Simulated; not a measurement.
**NiTe2 (P-3m1): equation of state with a fit from a Python script**

Where is the equilibrium volume of NiTe2 (P-3m1), and how stiff is it? The task is an equation of state with a fit, for NiTe2 (P-3m1).

The COD entry's cell or inner coordinates are ideal or old and differ from later refinements, so a difference from it is no clean test against experiment.

Program: the Python package of the program. Level of theory: DFT PBE, plane waves, PAW. These are calculated values, not measurements.

**1. The structure**

The structure is trigonal, space group P-3m1 (No. 164). Conventional cell: a = 3.861 Å, b = 3.861 Å, c = 5.297 Å, α = 90.00°, β = 90.00°, γ = 120.00°. Ni (site symmetry -3m) is surrounded by 6 Te at 2.59 Å. Te (site symmetry 3m) is surrounded by 3 Ni at 2.59 Å.

The script holds or builds the structure itself.

**2. Script**

run_eos.py

```python
# -*- coding: utf-8 -*-
import warnings

import dft
import numpy as np

XC = 'PBE'
FILLING = 'cold'
SMEARING_WIDTH = 0.15
ECUT = 450
KGRID = (8, 8, 5)

vectors0 = np.array([
    [3.861, 0.0, 0.0],
    [-1.9305, 3.3437, 0.0],
    [0.0, 0.0, 5.297],
])
sites = [
    ('Ni', [0.0, 0.0, 0.0], 2.0),
    ('Te', [1 / 3, 2 / 3, 0.25], 0.0),
    ('Te', [2 / 3, 1 / 3, 0.75], 0.0),
]


def crystal_on(cell):
    crystal = dft.Crystal(lattice=dft.Lattice.of(cell))
    for symbol, position, moment in sites:
        crystal = crystal.atom(symbol, position, moment=moment or None)
    return crystal


def main():
    warnings.simplefilter('ignore', dft.DeckWarning)

    volumes, energies, pressures = [], [], []
    for scale in np.linspace(0.88, 1.12, 7):
        cell = vectors0 * scale ** (1 / 3)
        calculation = (
            crystal_on(cell).calculation()
            .functional(XC)
            .occupations(FILLING, width=SMEARING_WIDTH)
            .spin(dft.SpinTreatment.COLLINEAR)
            .basis(ECUT)
            .kpoints(*KGRID)
            .stress()
        )
        data = calculation.run(threads=1, pin='off').report
        volumes.append(abs(np.linalg.det(cell)) / len(sites))
        energies.append(data['free_energy_ev'] / len(sites))
        pressures.append(np.trace(data['stress_gpa']) / 3)
        print(f'V = {volumes[-1]:8.4f} A^3/atom  F = {energies[-1]:.5f} eV/atom  P = {pressures[-1]:8.3f} GPa')

    x = np.array(volumes) ** (-2 / 3)
    poly = np.polynomial.Polynomial.fit(x, energies, 3).convert()
    roots = poly.deriv().roots()
    x0 = min((r.real for r in roots if abs(r.imag) < 1e-9 and poly.deriv(2)(r.real) > 0), key=lambda r: abs(r - x.mean()))
    v0 = x0 ** -1.5
    b0 = 4 / 9 * poly.deriv(2)(x0) * v0 ** (-7 / 3) * 160.21766
    b1 = 4 + 2 / 3 * x0 * poly.deriv(3)(x0) / poly.deriv(2)(x0)
    print(f'V0 = {v0:.4f} A^3/atom, B0 = {b0:.1f} GPa, dB/dP = {b1:.2f}')


if __name__ == '__main__':
    main()
```

**3. Launch**

On the command line:

```
python run_eos.py
```

The log of the run:

```text
RunWarning: the starting moments were not kept: the SCF closed with an absolute magnetisation of 7.2e-6 μB, where they sum to 2 μB in size (1 site). That is at most 0.1 of that sum. Measured as dr2_m measures the in/out step, that magnetisation stands 7.3e-11 eV from none, at or under the dr2_threshold of 1.0e-7 eV: [...]
V =  20.0594 A^3/atom  F = -6599.96772 eV/atom  P =   15.309 GPa
V =  20.9712 A^3/atom  F = -6600.03751 eV/atom  P =    9.438 GPa
V =  21.8830 A^3/atom  F = -6600.07741 eV/atom  P =    4.761 GPa
V =  22.7948 A^3/atom  F = -6600.09353 eV/atom  P =    1.044 GPa
V =  23.7066 A^3/atom  F = -6600.09074 eV/atom  P =   -1.911 GPa
V =  24.6184 A^3/atom  F = -6600.07292 eV/atom  P =   -4.260 GPa
V =  25.5302 A^3/atom  F = -6600.04317 eV/atom  P =   -6.123 GPa
V0 = 23.0945 A^3/atom, B0 = 77.6 GPa, dB/dP = 4.78
```

(Warnings from the package without file and line, shortened, repeats left out.)

It took 2.1 min on 1 thread of Intel Xeon 6975P-C (Granite Rapids), shared host; peak memory 0.72 GiB.

Lines on the test bed's own set-up are left out of the output.

A comment line of the script is reworded here; the code is as run.

**4. What each run gave**

One row for each of the 7 runs:

| run | volume (Å³/atom) | energy from run 4 (meV/atom) | pressure (GPa) | SCF cycles | CPU time (s) |
| --- | --- | --- | --- | --- | --- |
| 1 | 20.059 | 125.80 | 15.31 | 16 | 17 |
| 2 | 20.971 | 56.02 | 9.44 | 17 | 17 |
| 3 | 21.883 | 16.12 | 4.76 | 17 | 18 |
| 4 | 22.795 | 0.00 | 1.04 | 18 | 19 |
| 5 | 23.707 | 2.79 | -1.91 | 15 | 16 |
| 6 | 24.618 | 20.61 | -4.26 | 18 | 19 |
| 7 | 25.530 | 50.35 | -6.12 | 15 | 18 |

Energies are free energies F = E - TS of the smeared occupations. 

**5. What came out**

| quantity | value |
| --- | --- |
| runs compared | 7 |
| range of energy | 125.80 meV/atom |
| lowest point, volume (Å³/atom) | 22.795 |
| equilibrium volume (fit) | 23.09 Å³/atom |
| bulk modulus (fit) | 78 GPa |

In words: A third-order Birch-Murnaghan fit through the 7 points has its minimum at 23.09 Å³ an atom, 1.3 % above the typed cell, with a bulk modulus of 78 GPa and dB/dP = 4.8. From that minimum the energy rises by 126.8 meV an atom on the compressed side and 51.3 meV on the expanded side. The SCF didn't keep the moments it started from (some shrank, vanished or turned); what is printed is the state reached. Shape and fractional positions are held along the curve, so the bulk modulus is an upper value where they are free to relax, by a factor of two or more in layered or hydrogen-bonded cells. The mesh is modest for a metal, so energies can be off by several to tens of meV an atom and pressures by half a GPa or more; differences at equal mesh fare better. Of the deposited cell: the entry's cell lengths or inner coordinates differ somewhat from later room-temperature determinations. Pressure is positive in compression. 
